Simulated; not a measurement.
# Re: stress in a strained cell

Aim: deform Re (zz strain of -2 %) and compute stress, forces and field gradients with LAPW, PAW and all-electron datasets made for the crystal.

Method: DFT PBE, scalar-relativistic.

## 1. The system as given

The structure is hexagonal, space group P6_3/mmc (No. 194). Conventional cell: a = 2.603 Å, b = 2.603 Å, c = 4.162 Å, α = 90.00°, β = 90.00°, γ = 120.00°. Around Re (site symmetry -6m2) lie 12 Re at 2.57 to 2.60 Å.

As a file:

```cif
data_structure
_symmetry_space_group_name_H-M 'P 1'
_symmetry_Int_Tables_number 1
_cell_length_a 2.6029
_cell_length_b 2.6029
_cell_length_c 4.1620
_cell_angle_alpha 90.000
_cell_angle_beta 90.000
_cell_angle_gamma 120.000
_cell_volume 24.42
loop_
_atom_site_label
_atom_site_type_symbol
_atom_site_fract_x
_atom_site_fract_y
_atom_site_fract_z
_atom_site_occupancy
Re1 Re 0.33333 0.66667 0.25000 1
Re2 Re 0.66667 0.33333 0.75000 1
```

Atoms are numbered in the order of the input: Re1, Re2.

## 2. After the deformation

Space group P6_3/mmc before, P6_3/mmc after.

## 3. All-electron LAPW

The input, input.yaml:

```yaml
crystal:
  lattice:
    - [2.6029010724, 0.0, 0.0]
    - [-1.3014505362, 2.2541784522, 0.0]
    - [0.0, 0.0, 4.07876]
  atoms:
    - { symbol: Re, position: [0.3333333333, 0.6666666667, 0.25] }
    - { symbol: Re, position: [0.6666666667, 0.3333333333, 0.75] }
kpoints:
  mp_grid: { grid: [14, 14, 8] }
  band_path:
    path:
      - [0.0, 0.0, 0.0]
      - [0.5, 0.0, 0.0]
      - [0.3333333333, 0.3333333333, 0.0]
      - [0.0, 0.0, 0.0]
      - [0.0, 0.0, 0.5]
      - [0.5, 0.0, 0.5]
      - [0.3333333333, 0.3333333333, 0.5]
      - [0.0, 0.0, 0.5]
      - [0.5, 0.0, 0.5]
    npoints: 5
scf:
  occupations: { method: fermi_dirac, width: 0.05 }
hamiltonian:
  xc: pbe
  pseudopotentials: { kind: all_electron, lapw: { basis_error: 0.00025 } }
output:
  forces: true
  stress: true
  eigenvalues: true
```

The run is started by

```sh
$ dft run input.yaml --threads 1 --pin off --max-ram 3072MiB --backend cpu --events-out ev --progress --plain --runs-dir out
```

Output, cut to the lines that bear on the results:

```text
LAPW: plane waves up to 10.247 Å⁻¹, error target 2.5e-4 eV per atom; small_component_spin mean_spin; Re in spheres of 1.267 Å, 45 of its electrons in bands, Dirac shells []
[...]
Pseudopotentials: kind: all_electron
Pseudopotential: Re, LAPW, valence charge 45, Koelling and Harmon's equation, gaussian nucleus
Functional definition: PBE
[...]
Crystal: 2 atoms, lattice volume = 23.932 Å³
Basis set: ecut = 400.07798257113456 eV, 439 PW (Γ), exchange–correlation at level 2
Bands: 54, of which v1, the nominal top of the filled ones, is band 45 counted from 1 (44 counted from 0)
Symmetry: 24 space group operations
Space group: P63/mmc (ITA 194), of the structure as read, at distance tolerance 2.9e-5 Å
k-points: 120 of 1568
[...]
SCF iter   1: F=—  HF=-908304.119560 eV  |F-HF|=—  |Δ(HF+E_count)|=         —  Δρ=3.15e-2  dr2=9.78e-2  ethr=1.08e-4  ⟨swp⟩=3.0  Hψ=40210  notcnv=0
[...]
the basis was enlarged: its passes take 129.0 KiB over the memory plan, 1 of 1 planned eigensolver slots
[...]
SCF iter   8: F=-908303.881863 eV  HF=-908303.881863 eV  |F-HF|=2.68e-8  |Δ(HF+E_count)|=   1.60e-7  Δρ=1.83e-5  dr2=6.62e-8  ethr=1.06e-9  ⟨swp⟩=2.0  Hψ=19007  notcnv=0
[...]
NSCF: frozen V_eff on 41 k-points
SCF converged after 8 iterations
Free energy (F): -908303.881863 eV
[...]
E sigma→0 (E₀):  -908303.875507 eV
Entropy (-TS):   -0.012711 eV (-6.356 meV/atom)
Fermi energy:    38.684120 eV
[...]
--- Forces (eV/Å), atoms counted from 1 ---
  atom   1  Re    -0.00000000     0.00000000     0.00000000
  atom   2  Re     0.00000000    -0.00000000     0.00000000
[...]
--- Stress (GPa, compression-positive) ---
      122.283944      -0.000000       0.000000
       -0.000000     122.283944       0.000000
        0.000000       0.000000     148.760709
  P = ⅓ Tr σ = 131.1095 GPa (1311.095 kbar)
--- Band table (eV; the first three rows and the last of 120) ---
[...]
```

Wall time 58 s (1 thread of Intel Xeon Platinum 8488C (Sapphire Rapids), shared host); peak memory 0.78 GiB.

In short: pressure 131.11 GPa; no gap.

## 4. PAW on the default files

The input, input.yaml:

```yaml
crystal:
  lattice:
    - [2.6029010724, 0.0, 0.0]
    - [-1.3014505362, 2.2541784522, 0.0]
    - [0.0, 0.0, 4.07876]
  atoms:
    - { symbol: Re, position: [0.3333333333, 0.6666666667, 0.25] }
    - { symbol: Re, position: [0.6666666667, 0.3333333333, 0.75] }
kpoints:
  mp_grid: { grid: [14, 14, 8] }
scf:
  occupations: { method: fermi_dirac, width: 0.05 }
hamiltonian:
  xc: pbe
  pseudopotentials: { kind: paw }
output:
  forces: true
  stress: true
  eigenvalues: true
  efg: { contact_densities: true }
  write_density: true
  write_potential: true
  elf: true
  volumetric_format: npy
```

The run is started by

```sh
$ dft run input.yaml --threads 1 --pin off --max-ram 3072MiB --backend cpu --events-out ev --progress --plain --runs-dir out
```

Output:

```text
Re: output.efg is read without spin–orbit coupling, which moves field gradients at and beside such atoms by some per cent and up to a factor of two; PAW files take it under magnetization.noncollinear and magnetization.spin_orbit
Engine: dft
Pseudopotentials: kind: paw
Pseudopotential: Re, paw, valence charge 15, recommended cutoff 420 eV (normal)
[... 1 set-up line as earlier in the session ...]
  parameter kappa = 0.804
  parameter beta = 0.06672455060314922
  exchange = pbe_x(kappa = kappa, mu = beta*pi^2/3)
  correlation = pbe_c(beta = beta)
Crystal: 2 atoms, lattice volume = 23.932 Å³
Basis set: ecut = 420 eV, 463 PW (Γ), exchange–correlation on 36×36×60 points (8 copies of the dense FFT grid, shifted against one another)
Bands: 19, of which v1, the nominal top of the filled ones, is band 15 counted from 1 (14 counted from 0)
[... 2 set-up lines as earlier in the session ...]
k-points: 120 of 1568
Non-local potential: Re, projectors of the file, l = 0: 3, l = 1: 2, l = 2: 2, l = 3: 1
PAW form: soft (Blöchl's): semilocal exchange-correlation on the pseudo side does not see the compensation charge
PAW one-centre angular grid: Re, 590 points (default); XC on 64 Gauss nodes
Initial density: superposition of atomic densities (neutral atoms: chi_scale 0, normalization atom), corrected by the library's trained network
Initial wavefunctions: pseudopotential atomic-orbital guess
Functional: x = pbe(κ = 0.804, μ = 0.2195149727645171), c = pbe(β = 0.06672455060314922)
SCF iter   1: F=—  HF=-21734.104127 eV  |F-HF|=—  |Δ(HF+E_count)|=         —  Δρ=9.33e-3  dr2=6.02e-3  ethr=1.77e-3  ⟨swp⟩=5.8  Hψ=10969  notcnv=0
preconditioner: auto → none  [metal: Δε(μ)=0.031 eV  Ē_g=7.841 eV  σ=0.050 eV  W_gap=0.15  n_scr=8 (ndim 8)  ℏωp=28.4 eV  f_vac=0.000  D(μ)=1.56/eV (n_scr^D=22)  sad-step TF]
SCF iter   2: F=—  HF=-21734.105808 eV  |F-HF|=—  |Δ(HF+E_count)|=   1.68e-3  Δρ=5.50e-3  dr2=2.26e-3  ethr=2.01e-5  ⟨swp⟩=1.2  Hψ=3284  notcnv=0
SCF iter   3: F=—  HF=-21734.106643 eV  |F-HF|=—  |Δ(HF+E_count)|=   8.35e-4  Δρ=4.07e-4  dr2=2.40e-5  ethr=7.54e-6  ⟨swp⟩=1.6  Hψ=2831  notcnv=0
SCF iter   4: F=—  HF=-21734.106636 eV  |F-HF|=—  |Δ(HF+E_count)|=   7.41e-6  Δρ=1.25e-4  dr2=9.58e-7  ethr=8.01e-8  ⟨swp⟩=2.0  Hψ=3850  notcnv=0
iter 5 did not close the SCF: its close was put off for the readings that it lacked (scf_convergence_deferred on its scf_iter line)
SCF iter   5: F=-21734.106636 eV  HF=-21734.106636 eV  |F-HF|=2.68e-9  |Δ(HF+E_count)|=   8.47e-7  Δρ=8.61e-6  dr2=9.01e-9  ethr=3.19e-9  ⟨swp⟩=1.9  Hψ=3259  notcnv=0
SCF iter   6: F=-21734.106636 eV  HF=-21734.106636 eV  |F-HF|=2.55e-11  |Δ(HF+E_count)|=  3.78e-10  Δρ=1.29e-6  dr2=1.67e-10  ethr=3.00e-11  ⟨swp⟩=5.1  Hψ=12827  notcnv=0
SCF 1 converged in 6 iterations: F = -21734.106636 eV  dr2 = 1.67e-10
SCF converged after 6 iterations
Free energy (F): -21734.106636 eV
Harris-Foulkes:  -21734.106636 eV  (|F-HF|=2.55e-11)
Internal energy: -21734.093937 eV  (E = F + TS)
E sigma→0 (E₀):  -21734.100287 eV
Entropy (-TS):   -0.012699 eV (-6.350 meV/atom)
Fermi energy:    30.297913 eV
--- Per-component energies (eV) ---
  E_band       = 36.842812
  E_kinetic    = 1115.875342
  E_local      = -1172.587827  (includes V_loc(G=0)·N_el)
  E_nonlocal   = 97.303028
  E_hartree    = 454.309981
  E_xc         = -818.516073
  E_vxc        = -621.902821  (∫ρ·V_xc dr)
  E_paw        = -17320.365946  (= ΣΔE_a)
  E_vpaw       = -290.464570  (= ΣTr[D̂ρ^β])
  E_aug_tail   = -0.000138  (compensation charges beyond the density's cutoff)
  E_ewald      = -4090.112304
  E_smearing   = -0.012699  (= −TS)
  E_closure    = 0.000000  (closes the sum)
  Σ components = -21734.106636   (vs F -21734.106636, Δ=0.00e0)
--- Forces (eV/Å), atoms counted from 1 ---
  atom   1  Re    -0.00000000     0.00000000     0.00000000
  atom   2  Re     0.00000000    -0.00000000     0.00000000
  max |Σ_I F_I| component: 1.85e-17 eV/Å
--- Stress (GPa, compression-positive) ---
      122.703298       0.000000       0.000000
        0.000000     122.703298       0.000000
        0.000000       0.000000     149.222811
  P = ⅓ Tr σ = 131.5431 GPa (1315.431 kbar)
--- PAW observables at the nuclei: V_zz in 10²¹ V/m², potentials from the cell's mean, atoms counted from 1 ---
  atom   1  Re V_zz =   -11.657812   η = 0.0000   by run symmetry: allowed
            electrostatic potential = -15153.074431 V   contact ρ = 9543621.321770 e/Å³
  atom   2  Re V_zz =   -11.657812   η = 0.0000   by run symmetry: allowed
            electrostatic potential = -15153.074431 V   contact ρ = 9543621.321770 e/Å³
--- Band table (eV; the first three rows and the last of 120) ---
  k-point 0: bands = ["-49.3922", "-49.0490", "-12.7087", "-10.6626", "-10.6626", "-10.2781", "-10.2781", "-10.1142", "19.1679", "22.0511", "27.9957", "27.9957", "28.5833", "29.2754", "29.2754", "30.0999", "30.0999", "32.1280", "34.6221"]
  k-point 1: bands = ["-49.3794", "-49.0623", "-12.6200", "-10.6483", "-10.6483", "-10.2930", "-10.2930", "-10.2252", "19.4238", "22.1220", "27.8360", "27.8360", "28.4147", "29.0795", "29.0795", "30.5169", "30.5169", "31.4582", "34.7237"]
  k-point 2: bands = ["-49.3429", "-49.1002", "-12.3639", "-10.6073", "-10.6073", "-10.5355", "-10.3354", "-10.3354", "20.1349", "22.2834", "27.6161", "27.6161", "27.9947", "28.6211", "28.6211", "29.9622", "31.4761", "31.4761", "34.8170"]
  k-point 119: bands = ["-49.0363", "-49.0363", "-12.2305", "-12.2305", "-11.5825", "-11.5825", "-10.5639", "-10.5639", "24.2547", "24.2547", "25.6526", "25.6526", "27.8232", "27.8232", "30.3843", "30.3843", "34.6062", "34.6062", "42.0339"]
```

Wall time 3.6 s (1 thread of Intel Xeon Platinum 8488C (Sapphire Rapids), shared host); peak memory 0.43 GiB.

In short: pressure 131.54 GPa; no gap; Vzz Re1 -11.66 (η = 0.00) (10²¹ V/m²).

Density in a lattice plane of the grid's cell (edges 2.60 and 4.08 Å, at 0.333 of the third edge), which holds Re.

Values in e/Å³, 12 rows by 8 columns:
```
0.62 0.46 0.49 0.80 1.81 2.92 2.64 1.40
1.02 0.53 0.61 1.63 4.56 6.37 6.01 3.47
1.32 0.59 0.70 2.21 5.96 6.77 6.79 4.67
1.02 0.53 0.61 1.64 4.65 6.61 6.21 3.52
0.62 0.46 0.49 0.80 1.81 2.88 2.61 1.40
0.51 0.47 0.48 0.54 0.67 0.81 0.78 0.62
0.62 0.74 0.72 0.60 0.52 0.50 0.50 0.53
1.02 1.56 1.46 0.90 0.55 0.47 0.48 0.61
1.32 2.15 1.99 1.13 0.58 0.46 0.48 0.67
1.02 1.55 1.46 0.90 0.55 0.47 0.48 0.61
0.62 0.73 0.72 0.60 0.52 0.50 0.50 0.53
0.50 0.46 0.47 0.53 0.64 0.75 0.72 0.59
```
Columns run along the first of these edges and rows up along the second, over one cell in 8 and 12 even steps from the bottom left corner. Atoms in the plane (fractional): Re at (0.67, 0.75).

ELF in the same plane.

Ten even steps from '0' (0.24) to '9' (0.72):
```
1222211012332110
0122101357888641
1022112699999974
2011114898657996
2011125996325897
2011114898557996
1022113699999974
0122111357887641
1222211123333210
2111111111111111
1000011222222222
0000001233333321
1222211112333210
2345431001222100
2455531001221000
2345431001222100
1122211113333210
0000001233444321
1000012232222222
2111122110000012
```
Columns run along the first of these edges and rows up along the second, over one cell in 16 and 20 even steps from the bottom left corner. Atoms in the plane (fractional): Re at (0.67, 0.75).

Both are smooth fields of the valence electrons: close to the nuclei they are not physical.

Outside the cores ELF peaks at 0.47 between the atoms, 1.5 Å from Re.

## 5. Datasets made for this crystal

Edit input.yaml of step 4 so:

```diff
@@ -14,3 +14,3 @@
   xc: pbe
-  pseudopotentials: { kind: paw }
+  pseudopotentials: { kind: all_electron, datasets: crystal }
 output:
@@ -20,5 +20 @@
   efg: { contact_densities: true }
-  write_density: true
-  write_potential: true
-  elf: true
-  volumetric_format: npy
```

The run is started by

```sh
$ dft run input.yaml --threads 1 --pin off --max-ram 3072MiB --backend cpu --events-out ev --progress --plain --runs-dir out
```

Output, cut to the lines that bear on the results:

```text
[...]
band count auto-derived: 21 (N_el = 30.0; filled up to band 15; 19 by the electrons, moments and atoms)
Re: output.efg is read without spin–orbit coupling, which moves field gradients at and beside such atoms by some per cent and up to a factor of two; PAW files take it under magnetization.noncollinear and magnetization.spin_orbit
[...]
[... 1 set-up line as earlier in the session ...]
Pseudopotential: Re, paw, valence charge 29, recommended cutoff 320 eV (normal), Koelling and Harmon's equation, gaussian nucleus
[... 1 set-up line as earlier in the session ...]
[...]
Crystal: 2 atoms, lattice volume = 23.932 Å³
Basis set: ecut = 320 eV, 311 PW (Γ), exchange–correlation on 32×32×48 points (8 copies of the dense FFT grid, shifted against one another)
Bands: 21, of which v1, the nominal top of the filled ones, is band 15 counted from 1 (14 counted from 0)
[... 1 set-up line as earlier in the session ...]
[...]
--- Stress (GPa, compression-positive) ---
      122.287853       0.000000       0.000000
        0.000000     122.287853       0.000000
        0.000000       0.000000     148.762811
  P = ⅓ Tr σ = 131.1128 GPa (1311.128 kbar)
  It holds what live shells' own plane waves past their cutoff add
--- PAW observables at the nuclei: V_zz in 10²¹ V/m², potentials from the cell's mean, atoms counted from 1 ---
  atom   1  Re V_zz =   -11.396028   η = 0.0000   by run symmetry: allowed
            electrostatic potential = -15152.530248 V   contact ρ = 9538727.050404 e/Å³
  atom   2  Re V_zz =   -11.396028   η = 0.0000   by run symmetry: allowed
            electrostatic potential = -15152.530248 V   contact ρ = 9538727.050404 e/Å³
--- Band table (eV; the first three rows and the last of 120) ---
  k-point 0: bands = ["-41.0594", "-40.7175", "-4.3523", "-2.3168", "-2.3168", "-1.9286", "-1.9286", "-1.7650", "27.5595", "30.4462", "36.3844", "36.3844", "36.9715", "37.6621", "37.6621", "38.4862", "38.4862", "40.5156", "43.0026"]
[...]
```

Run time: 27 s. Hardware: 1 thread of Intel Xeon Platinum 8488C (Sapphire Rapids), shared host; peak memory 0.94 GiB.

Read from it: pressure 131.11 GPa; no gap; Vzz Re1 -11.40 (η = 0.00) (10²¹ V/m²).

## 6. Stress and forces compared

Stress (GPa, compression positive):

```csv
method,xx,yy,zz,yz,xz,xy
LAPW,122.28,122.28,148.76,0.00,0.00,0.00
PAW,122.70,122.70,149.22,0.00,0.00,0.00
crystal datasets,122.29,122.29,148.76,0.00,0.00,0.00
```

| method | pressure (GPa) | Vzz Re1 (10²¹ V/m²) | SCF cycles, all passes |
| --- | --- | --- | --- |
| LAPW | 131.11 | – | 8 |
| PAW | 131.54 | -11.66 | 6 |
| crystal datasets | 131.11 | -11.40 | 8 |

## 7. Results

| quantity | value |
| --- | --- |
| pressure | LAPW 131.11, PAW 131.54, crystal datasets 131.11 GPa |
| largest shear or deviatoric stress (LAPW) | 17.65 GPa |

In words: The largest part of the stress beyond the pressure is 17.65 GPa in size, in the zz component; the atoms are carried along and not relaxed. No run of the undeformed cell stands beside it, so the pressure holds what the given cell had before the change. PAW: stress within 0.46 GPa of LAPW. Crystal datasets: stress within 0.01 GPa of LAPW. Spin-orbit coupling is left out, though the cell holds Re; in elements this heavy it can shift bands and gaps by tenths of an eV.
